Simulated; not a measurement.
**CH₂ClFOSi: a spread of methods and bases**

How do the results and run time of CH₂ClFOSi respond when the settings are drawn wide?

Program: an electronic-structure code, Gaussian basis. Level of theory: the settings change from run to run. These are calculated values, not measurements.

## (1) The relaxed structure

The structure was relaxed beforehand with PBE0-D4 in a triple-zeta def2 set.

SMILES `F[Si@H]1O[C@@H]1Cl`, 7 atoms, charge 0, spin multiplicity 1.

Atoms are counted from 1 here; the program's logs count them from 0.

Bond lengths: F1–Si2 1.580 Å, Si2–O3 1.645 Å, Si2–C4 1.797 Å, Si2–H6 1.467 Å, O3–C4 1.464 Å, C4–Cl5 1.757 Å, C4–H7 1.085 Å. Angles: F1–Si2–O3 117.3°, F1–Si2–C4 123.1°, F1–Si2–H6 108.7°, O3–Si2–C4 50.1°, O3–Si2–H6 119.3°, C4–Si2–H6 125.6°, Si2–O3–C4 70.3°, Si2–C4–O3 59.5°, Si2–C4–Cl5 122.8°, Si2–C4–H7 125.7°, O3–C4–Cl5 113.9°, O3–C4–H7 112.4°, Cl5–C4–H7 109.5°.

## (2) wB97X-V/def2-mTZVP

Contents of in.yaml:

```yaml
crystal:
  periodic: [false, false, false]
  atoms:
    - {symbol: F, position_ang: [-1.129632, -1.513330, 1.223860]}
    - {symbol: Si, position_ang: [-0.207916, -0.292294, 0.827587]}
    - {symbol: O, position_ang: [1.051985, -0.596743, -0.185614]}
    - {symbol: C, position_ang: [0.055366, 0.226651, -0.872879]}
    - {symbol: Cl, position_ang: [0.629841, 1.830434, -1.301128]}
    - {symbol: H, position_ang: [0.010492, 0.538591, 2.016446]}
    - {symbol: H, position_ang: [-0.348935, -0.261409, -1.754073]}
basis:
  gaussian: {orbitals: def2-mTZVP}
hamiltonian: {xc: {name: wB97X-V}}
output: {forces: true}
```

Command:

```console
$ dft run in.yaml --threads 2 --pin off --events-out ev --progress --plain --max-ram 4352MiB
```

What it wrote, shortened:

```text
Functional definition: wB97X-V
  name "wB97X-V"
  cite "Mardirossian & Head-Gordon, Phys. Chem. Chem. Phys. 16, 9904 (2014) doi:10.1039/C3CP54374A"
  cite "Becke, J. Chem. Phys. 107, 8554 (1997) doi:10.1063/1.475007"
  cite "Vydrov & Van Voorhis, J. Chem. Phys. 133, 244103 (2010) doi:10.1063/1.3521275"
[...]
      + integral(e_c_pw_opposite_spin*poly(b97_u_opposite, cos0, cos1)) + vv10(b, c)
972 factors; integrals over basis functions are off by at most 9.1e-4 eV
276 factors; integrals over basis functions are off by at most 1.2e-5 eV
[...]
mean field -26232.27619760 eV, -964.0183693862 hartree, gradient 7.8e-5 eV, S^2 0.000000; 0 other end points of the search recorded, 0 dependent functions left out
[...]
reference -26232.27619586 eV, -964.0183693223 hartree; 28, 28 occupied and 84, 84 virtual orbitals, 972 factors
Total energy: -26232.27619586 eV, -964.0183693223 hartree
Atom 0 at    -1.129632    -1.513330     1.223860 Å, force    -0.300375    -0.338851     0.095878 eV/Å
Atom 1 at    -0.207916    -0.292294     0.827587 Å, force     0.139285     0.346175     0.247211 eV/Å
Atom 2 at     1.051985    -0.596743    -0.185614 Å, force     0.304910    -0.111465    -0.108307 eV/Å
Atom 3 at     0.055366     0.226651    -0.872879 Å, force    -0.292874    -0.303605    -0.093552 eV/Å
Atom 4 at     0.629841     1.830434    -1.301128 Å, force     0.173112     0.443222    -0.107216 eV/Å
Atom 5 at     0.010492     0.538591     2.016446 Å, force    -0.029853    -0.009653    -0.040097 eV/Å
Atom 6 at    -0.348935    -0.261409    -1.754073 Å, force     0.005794    -0.025824     0.006084 eV/Å
Dipole moment:    -0.287571     0.018257     0.227589 e Å
```

Wall time 8.5 s (2 threads of Arm Neoverse V1, shared host).

Largest force 0.488 eV/Å, dipole 1.76 D.

## (3) r2SCAN50/cc-pVDZ

Options: multiplicity 3, a point charge of 1.00 e beside it.

Edit in.yaml of step 2 so:

```diff
@@ -11,4 +11,4 @@
 basis:
-  gaussian: {orbitals: def2-mTZVP}
-hamiltonian: {xc: {name: wB97X-V}}
-output: {forces: true}
+  gaussian: {orbitals: cc-pVDZ, point_charges: [{charge: 1.00, position_ang: [3.997, 0.986, 0.304]}]}
+magnetization: {spin_polarized: true, initial_magnetization: 2}
+hamiltonian: {xc: {name: r2SCAN50}}
```

Launched as before.

What it wrote, shortened:

```text
Functional definition: r2SCAN50
  name "r2SCAN50"
  cite "Bursch, Neugebauer, Ehlert & Grimme, J. Chem. Phys. 156, 134105 (2022) doi:10.1063/5.0086040"
  cite "Furness, Kaplan, Ning, Perdew & Sun, J. Phys. Chem. Lett. 11, 8208 (2020) doi:10.1021/acs.jpclett.0c02405"
  cite "Furness, Kaplan, Ning, Perdew & Sun, J. Phys. Chem. Lett. 11, 9248 (2020) doi:10.1021/acs.jpclett.0c03077"
  parent r2scan
[...]
853 factors; integrals over basis functions are off by at most 8.9e-4 eV
[...]
mean field -26222.96085002 eV, -963.6760366771 hartree, gradient 3.4e-5 eV, S^2 2.010254; 4 other end points of the search recorded, 0 dependent functions left out
reference -26222.96085570 eV, -963.6760368858 hartree; 29, 27 occupied and 59, 61 virtual orbitals, 853 factors
Total energy: -26222.96085570 eV, -963.6760368858 hartree
```

It took 12 s on 2 threads of Arm Neoverse V1, shared host.

⟨S²⟩ 2.010.

## (4) r2SCAN50/STO-3G

Options: the search for lower states set to light.

Edit in.yaml of step 3 so:

```diff
@@ -11,4 +11,4 @@
 basis:
-  gaussian: {orbitals: cc-pVDZ, point_charges: [{charge: 1.00, position_ang: [3.997, 0.986, 0.304]}]}
-magnetization: {spin_polarized: true, initial_magnetization: 2}
+  gaussian: {orbitals: STO-3G}
 hamiltonian: {xc: {name: r2SCAN50}}
+scf: {lower_state_search: light}
```

Launched as before.

What it wrote, shortened:

```text
Functional definition: r2SCAN50
  name "r2SCAN50"
  cite "Bursch, Neugebauer, Ehlert & Grimme, J. Chem. Phys. 156, 134105 (2022) doi:10.1063/5.0086040"
  cite "Furness, Kaplan, Ning, Perdew & Sun, J. Phys. Chem. Lett. 11, 8208 (2020) doi:10.1021/acs.jpclett.0c02405"
  cite "Furness, Kaplan, Ning, Perdew & Sun, J. Phys. Chem. Lett. 11, 9248 (2020) doi:10.1021/acs.jpclett.0c03077"
  parent r2scan
[...]
440 factors; integrals over basis functions are off by at most 2.9e-5 eV
[...]
mean field -25922.29488112 eV, -952.6267661187 hartree, gradient 6.0e-5 eV, S^2 0.000000; 0 other end points of the search recorded, 0 dependent functions left out
reference -25922.29488367 eV, -952.6267662124 hartree; 28, 28 occupied and 7, 7 virtual orbitals, 440 factors
Total energy: -25922.29488367 eV, -952.6267662124 hartree
```

It took 1.3 s on 2 threads of Arm Neoverse V1, shared host.

## (5) wB97M-V/aug-cc-pVTZ

Set apart from the defaults: finite nuclei.

Edit in.yaml of step 4 so:

```diff
@@ -11,4 +11,4 @@
 basis:
-  gaussian: {orbitals: STO-3G}
-hamiltonian: {xc: {name: r2SCAN50}}
-scf: {lower_state_search: light}
+  gaussian: {orbitals: aug-cc-pVTZ, nuclear_model: gaussian}
+hamiltonian: {xc: {name: wB97M-V}}
+output: {forces: true}
```

The command is unchanged.

What it wrote, shortened:

```text
Functional definition: wB97M-V
  name "wB97M-V"
  cite "Mardirossian & Head-Gordon, J. Chem. Phys. 144, 214110 (2016) doi:10.1063/1.4952647"
  cite "Becke, J. Chem. Phys. 107, 8554 (1997) doi:10.1063/1.475007"
  cite "Vydrov & Van Voorhis, J. Chem. Phys. 133, 244103 (2010) doi:10.1063/1.3521275"
  # Of w^i u^j: cxij and so on, Table III.
[...]
  gx(w, u) = 1 - cx + cx01*u + cx10*w
  gss(w, u) = css00 + css04*u^4 + css10*w + css20*w^2 + css43*w^4*u^3
  gos(w, u) = cos00 + cos10*w + (cos20 + cos21*u)*w^2 + (cos60 + cos61*u)*w^6
[...]
      + integral(e_c_pw_mod_opposite_spin*gos(b97_w_opposite, b97_u_opposite)) + vv10(b, c)
1440 factors; their error is unknown
395 factors; integrals over basis functions are off by at most 2.1e-5 eV
[...]
mean field -26235.45286804 eV, -964.1351098718 hartree, gradient 5.2e-5 eV, S^2 0.000000; 0 other end points of the search recorded, 0 dependent functions left out
[...]
reference -26235.45293737 eV, -964.1351124197 hartree; 28, 28 occupied and 256, 256 virtual orbitals, 1440 factors
Total energy: -26235.45293737 eV, -964.1351124197 hartree
Atom 0 at    -1.129632    -1.513330     1.223860 Å, force    -0.279986    -0.352329     0.098122 eV/Å
Atom 1 at    -0.207916    -0.292294     0.827587 Å, force     0.100403     0.466191     0.307260 eV/Å
Atom 2 at     1.051985    -0.596743    -0.185614 Å, force     0.346487    -0.114590    -0.119530 eV/Å
Atom 3 at     0.055366     0.226651    -0.872879 Å, force    -0.307858    -0.191036    -0.239960 eV/Å
Atom 4 at     0.629841     1.830434    -1.301128 Å, force     0.110914     0.215330    -0.038119 eV/Å
Atom 5 at     0.010492     0.538591     2.016446 Å, force    -0.033336    -0.076431    -0.119104 eV/Å
Atom 6 at    -0.348935    -0.261409    -1.754073 Å, force     0.063375     0.052865     0.111331 eV/Å
Dipole moment:    -0.282028     0.006129     0.226077 e Å
```

It took 30 s on 2 threads of Arm Neoverse V1, shared host; peak memory 1.2 GiB.

Largest force 0.567 eV/Å, dipole 1.74 D.

## (6) LC-wPBE/def2-TZVP

Set apart from the defaults: multiplicity 3, finite nuclei, high accuracy.

Edit in.yaml of step 5 so:

```diff
@@ -11,4 +11,6 @@
 basis:
-  gaussian: {orbitals: aug-cc-pVTZ, nuclear_model: gaussian}
-hamiltonian: {xc: {name: wB97M-V}}
+  gaussian: {orbitals: def2-TZVP, nuclear_model: gaussian}
+magnetization: {spin_polarized: true, initial_magnetization: 2}
+hamiltonian: {xc: {name: LC-wPBE}}
+accuracy: high
 output: {forces: true}
```

Same command.

What it wrote, shortened:

```text
Functional definition: LC-wPBE
  name "LC-wPBE"
  cite "Vydrov & Scuseria, J. Chem. Phys. 125, 234109 (2006) doi:10.1063/1.2409292"
  cite "Heyd & Scuseria, J. Chem. Phys. 120, 7274 (2004) doi:10.1063/1.1668634"
  cite "Ernzerhof & Perdew, J. Chem. Phys. 109, 3313 (1998) doi:10.1063/1.476928"
  cite "Perdew, Burke & Ernzerhof, Phys. Rev. Lett. 77, 3865 (1996) doi:10.1103/PhysRevLett.77.3865"
  parent pbe
[...]
3090 factors; integrals over basis functions are off by at most 5.1e-9 eV
600 factors; integrals over basis functions are off by at most 2.5e-9 eV
[...]
mean field -26223.13477054 eV, -963.6824281382 hartree, gradient 9.6e-8 eV, S^2 2.007744; 4 other end points of the search recorded, 0 dependent functions left out
[...]
reference -26223.13477054 eV, -963.6824281382 hartree; 29, 27 occupied and 150, 152 virtual orbitals, 3090 factors
Total energy: -26223.13477054 eV, -963.6824281382 hartree
Atom 0 at    -1.129632    -1.513330     1.223860 Å, force     0.583969    -1.930728     0.172498 eV/Å
Atom 1 at    -0.207916    -0.292294     0.827587 Å, force    -4.215024     0.967243     6.556068 eV/Å
Atom 2 at     1.051985    -0.596743    -0.185614 Å, force    -2.256971     1.249543    -1.151815 eV/Å
Atom 3 at     0.055366     0.226651    -0.872879 Å, force     5.982528     1.297118    -6.683118 eV/Å
Atom 4 at     0.629841     1.830434    -1.301128 Å, force    -0.679167    -1.142771     0.614129 eV/Å
Atom 5 at     0.010492     0.538591     2.016446 Å, force     1.300116    -0.292077     0.300989 eV/Å
Atom 6 at    -0.348935    -0.261409    -1.754073 Å, force    -0.715451    -0.148330     0.191248 eV/Å
Dipole moment:     0.258442     0.117755    -0.536818 e Å
```

It took 29 s on 2 threads of Arm Neoverse V1, shared host; peak memory 1 GiB.

Largest force 9.063 eV/Å, dipole 2.92 D, ⟨S²⟩ 2.008.

## (7) RPA/6-31G

Edit in.yaml of step 6 so:

```diff
@@ -11,6 +11,4 @@
 basis:
-  gaussian: {orbitals: def2-TZVP, nuclear_model: gaussian}
-magnetization: {spin_polarized: true, initial_magnetization: 2}
-hamiltonian: {xc: {name: LC-wPBE}}
-accuracy: high
-output: {forces: true}
+  gaussian: {orbitals: 6-31G}
+hamiltonian: {xc: {name: HF}}
+correlation: {method: rpa}
```

Launched as before.

What it wrote:

```text
Functional definition: HF
  name "HF"
  cite "Fock, Z. Phys. 61, 126 (1930) doi:10.1007/BF01340294"
  parent pbe
  exchange = exact_x
  correlation = 0
622 factors; integrals over basis functions are off by at most 2.0e-4 eV
mean field evaluation 1: about -26162.4392 eV, gradient 3.8e1 eV
mean field evaluation 2: about -26162.4508 eV, gradient 3.8e1 eV
mean field evaluation 4: about -26165.6064 eV, gradient 2.7e0 eV
mean field evaluation 8: about -26165.6423 eV, gradient 9.9e-2 eV
mean field -26165.64240320 eV, -961.5696226083 hartree, gradient 2.6e-6 eV, S^2 0.000000; 0 other end points of the search recorded, 0 dependent functions left out
13 core orbitals not correlated: weight in the atoms' cores, before any rotation towards them, 1.000 or more for the frozen orbitals, at most 0.000 for the correlated occupied ones
reference -26165.64240320 eV, -961.5696226083 hartree; 15, 15 occupied and 29, 29 virtual orbitals, 622 factors
Total energy: -26177.89597801 eV, -962.0199331766 hartree
```

Run time: 0.45 s. Hardware: 2 threads of Arm Neoverse V1, shared host.

## (8) B97/6-31G*

Edit in.yaml of step 7 so:

```diff
@@ -11,4 +11,4 @@
 basis:
-  gaussian: {orbitals: 6-31G}
-hamiltonian: {xc: {name: HF}}
-correlation: {method: rpa}
+  gaussian: {orbitals: "6-31G*"}
+hamiltonian: {xc: {name: B97}}
+output: {forces: true}
```

The command is unchanged.

What it wrote, shortened:

```text
Functional definition: B97
  name "B97"
  cite "Becke, J. Chem. Phys. 107, 8554 (1997) doi:10.1063/1.475007"
[...]
      + integral(e_c_pw_opposite_spin*poly(b97_u_opposite, cos0, cos1, cos2))
793 factors; integrals over basis functions are off by at most 9.0e-4 eV
[...]
mean field -26228.88800326 eV, -963.8938555411 hartree, gradient 3.7e-5 eV, S^2 0.000000; 0 other end points of the search recorded, 0 dependent functions left out
[...]
reference -26228.88802448 eV, -963.8938563209 hartree; 28, 28 occupied and 59, 59 virtual orbitals, 793 factors
Total energy: -26228.88802448 eV, -963.8938563209 hartree
Atom 0 at    -1.129632    -1.513330     1.223860 Å, force    -0.498083    -0.620604     0.202105 eV/Å
Atom 1 at    -0.207916    -0.292294     0.827587 Å, force    -0.152452     0.489738     0.626446 eV/Å
Atom 2 at     1.051985    -0.596743    -0.185614 Å, force     0.749094    -0.312245    -0.326087 eV/Å
Atom 3 at     0.055366     0.226651    -0.872879 Å, force    -0.301911    -0.257615    -0.174476 eV/Å
Atom 4 at     0.629841     1.830434    -1.301128 Å, force     0.235092     0.709125    -0.229805 eV/Å
Atom 5 at     0.010492     0.538591     2.016446 Å, force     0.014443     0.075112     0.040957 eV/Å
Atom 6 at    -0.348935    -0.261409    -1.754073 Å, force    -0.046184    -0.083512    -0.139139 eV/Å
Dipole moment:    -0.295999    -0.014386     0.219565 e Å
```

It took 4.2 s on 2 threads of Arm Neoverse V1, shared host.

Largest force 0.875 eV/Å, dipole 1.77 D.

## (9) RPA/cc-pVTZ

This run has density fitting with cc-pVTZ-jkfit.

Edit in.yaml of step 8 so:

```diff
@@ -11,4 +11,4 @@
 basis:
-  gaussian: {orbitals: "6-31G*"}
-hamiltonian: {xc: {name: B97}}
-output: {forces: true}
+  gaussian: {orbitals: cc-pVTZ, fitting: {mean_field: cc-pVTZ-jkfit}}
+hamiltonian: {xc: {name: HF}}
+correlation: {method: rpa}
```

Launched as before.

What it wrote:

```text
Functional definition: HF
  name "HF"
  cite "Fock, Z. Phys. 61, 126 (1930) doi:10.1007/BF01340294"
  parent pbe
  exchange = exact_x
  correlation = 0
539 factors; integrals over basis functions are off by at most 8.4e-1 eV
mean field evaluation 1: about -26171.8863 eV, gradient 4.1e1 eV
mean field evaluation 2: about -26173.8864 eV, gradient 2.9e1 eV
mean field evaluation 4: about -26175.1901 eV, gradient 1.4e0 eV
mean field evaluation 8: about -26175.1955 eV, gradient 2.0e-6 eV
mean field -26175.19548563 eV, -961.9206919123 hartree, gradient 2.0e-6 eV, S^2 0.000000; 0 other end points of the search recorded, 0 dependent functions left out
13 core orbitals not correlated: weight in the atoms' cores, before any rotation towards them, 1.000 or more for the frozen orbitals, at most 0.000 for the correlated occupied ones
reference -26175.19548563 eV, -961.9206919123 hartree; 15, 15 occupied and 158, 158 virtual orbitals, 539 factors
Total energy: -26204.94564356 eV, -963.0139900507 hartree
```

Wall time 1.6 s (2 threads of Arm Neoverse V1, shared host).

## (10) B97/def2-mTZVPP

This run has charge +1, multiplicity 2, atoms shaken by 0.03 Å, density fitting with cc-pVTZ-jkfit.

Contents of in.yaml:

```yaml
crystal:
  periodic: [false, false, false]
  atoms:
    - {symbol: F, position_ang: [-1.119584, -1.463583, 1.173184]}
    - {symbol: Si, position_ang: [-0.212734, -0.241702, 0.820947]}
    - {symbol: O, position_ang: [1.028362, -0.588276, -0.242320]}
    - {symbol: C, position_ang: [0.095922, 0.210208, -0.899776]}
    - {symbol: Cl, position_ang: [0.625843, 1.816590, -1.346794]}
    - {symbol: H, position_ang: [-0.028640, 0.533200, 2.066592]}
    - {symbol: H, position_ang: [-0.297371, -0.213511, -1.775831]}
basis:
  gaussian: {orbitals: def2-mTZVPP, fitting: {mean_field: cc-pVTZ-jkfit}}
total_charge: 1
magnetization: {spin_polarized: true, initial_magnetization: 1}
hamiltonian: {xc: {name: B97}}
output: {forces: true}
```

Launched as before.

What it wrote, shortened:

```text
Functional definition: B97
  name "B97"
  cite "Becke, J. Chem. Phys. 107, 8554 (1997) doi:10.1063/1.475007"
[...]
      + integral(e_c_pw_opposite_spin*poly(b97_u_opposite, cos0, cos1, cos2))
539 factors; integrals over basis functions are off by at most 2.5e-1 eV
[...]
mean field -26222.86375527 eV, -963.6724685107 hartree, gradient 5.6e-5 eV, S^2 0.752879; 2 other end points of the search recorded, 0 dependent functions left out
[...]
reference -26222.86377583 eV, -963.6724692662 hartree; 28, 27 occupied and 103, 104 virtual orbitals, 539 factors
Total energy: -26222.86377583 eV, -963.6724692662 hartree
Atom 0 at    -1.119584    -1.463583     1.173184 Å, force    -0.276949     0.023622    -0.417352 eV/Å
Atom 1 at    -0.212734    -0.241702     0.820947 Å, force    -0.033415    -1.410736     3.963700 eV/Å
Atom 2 at     1.028362    -0.588276    -0.242320 Å, force    -0.742746     0.524515     0.424424 eV/Å
Atom 3 at     0.095922     0.210208    -0.899776 Å, force     2.824978     1.454146    -2.762948 eV/Å
Atom 4 at     0.625843     1.816590    -1.346794 Å, force    -0.301560     0.031747     0.453815 eV/Å
Atom 5 at    -0.028640     0.533200     2.066592 Å, force     0.028797     0.275523    -0.595480 eV/Å
Atom 6 at    -0.297371    -0.213511    -1.775831 Å, force    -1.499105    -0.898816    -1.066159 eV/Å
Dipole moment:    -0.132651     0.318263     0.022037 e Å
```

Run time: 11 s. Hardware: 2 threads of Arm Neoverse V1, shared host.

Largest force 4.211 eV/Å, ⟨S²⟩ 0.753.

## (11) The runs in one table

| level | charge | multiplicity | geometry | functions | energy (eV) | time |
| --- | --- | --- | --- | --- | --- | --- |
| wB97X-V/def2-mTZVP | 0 | 1 | relaxed | 112 | -26232.276 | 8.5 s |
| r2SCAN50/cc-pVDZ | 0 | 3 | relaxed, point charge | 88 | -26222.961 | 12 s |
| r2SCAN50/STO-3G | 0 | 1 | relaxed | 35 | -25922.295 | 1.3 s |
| wB97M-V/aug-cc-pVTZ | 0 | 1 | relaxed | 284 | -26235.453 | 30 s |
| LC-wPBE/def2-TZVP | 0 | 3 | relaxed | 179 | -26223.135 | 29 s |
| RPA/6-31G | 0 | 1 | relaxed | 57 | -26177.896 | 0.45 s |
| B97/6-31G* | 0 | 1 | relaxed | 87 | -26228.888 | 4.2 s |
| RPA/cc-pVTZ | 0 | 1 | relaxed | 186 | -26204.946 | 1.6 s |
| B97/def2-mTZVPP | 1 | 2 | shaken | 131 | -26222.864 | 11 s |

## (12) What came out

| quantity | value |
| --- | --- |
| runs | 9 |
| quickest | RPA/6-31G, 0.45 s |
| slowest | wB97M-V/aug-cc-pVTZ, 30 s |
| spread of total energies, same state and geometry | 313.2 eV |
| dipole, same state and geometry | 1.74 to 1.77 D |

In words: wB97M-V/aug-cc-pVTZ took 66 times as long as RPA/6-31G. The jobs differ in tasks and options as well as level. The totals spread over 313 eV; they can't be compared across methods or bases. At the PBE0-D4/def2-TZVP geometry and in the same state, runs without warnings or point charges leave forces up to 0.87 eV/Å (B97/6-31G*). At that geometry and state the dipole changes by 2 % between the lowest and highest value.
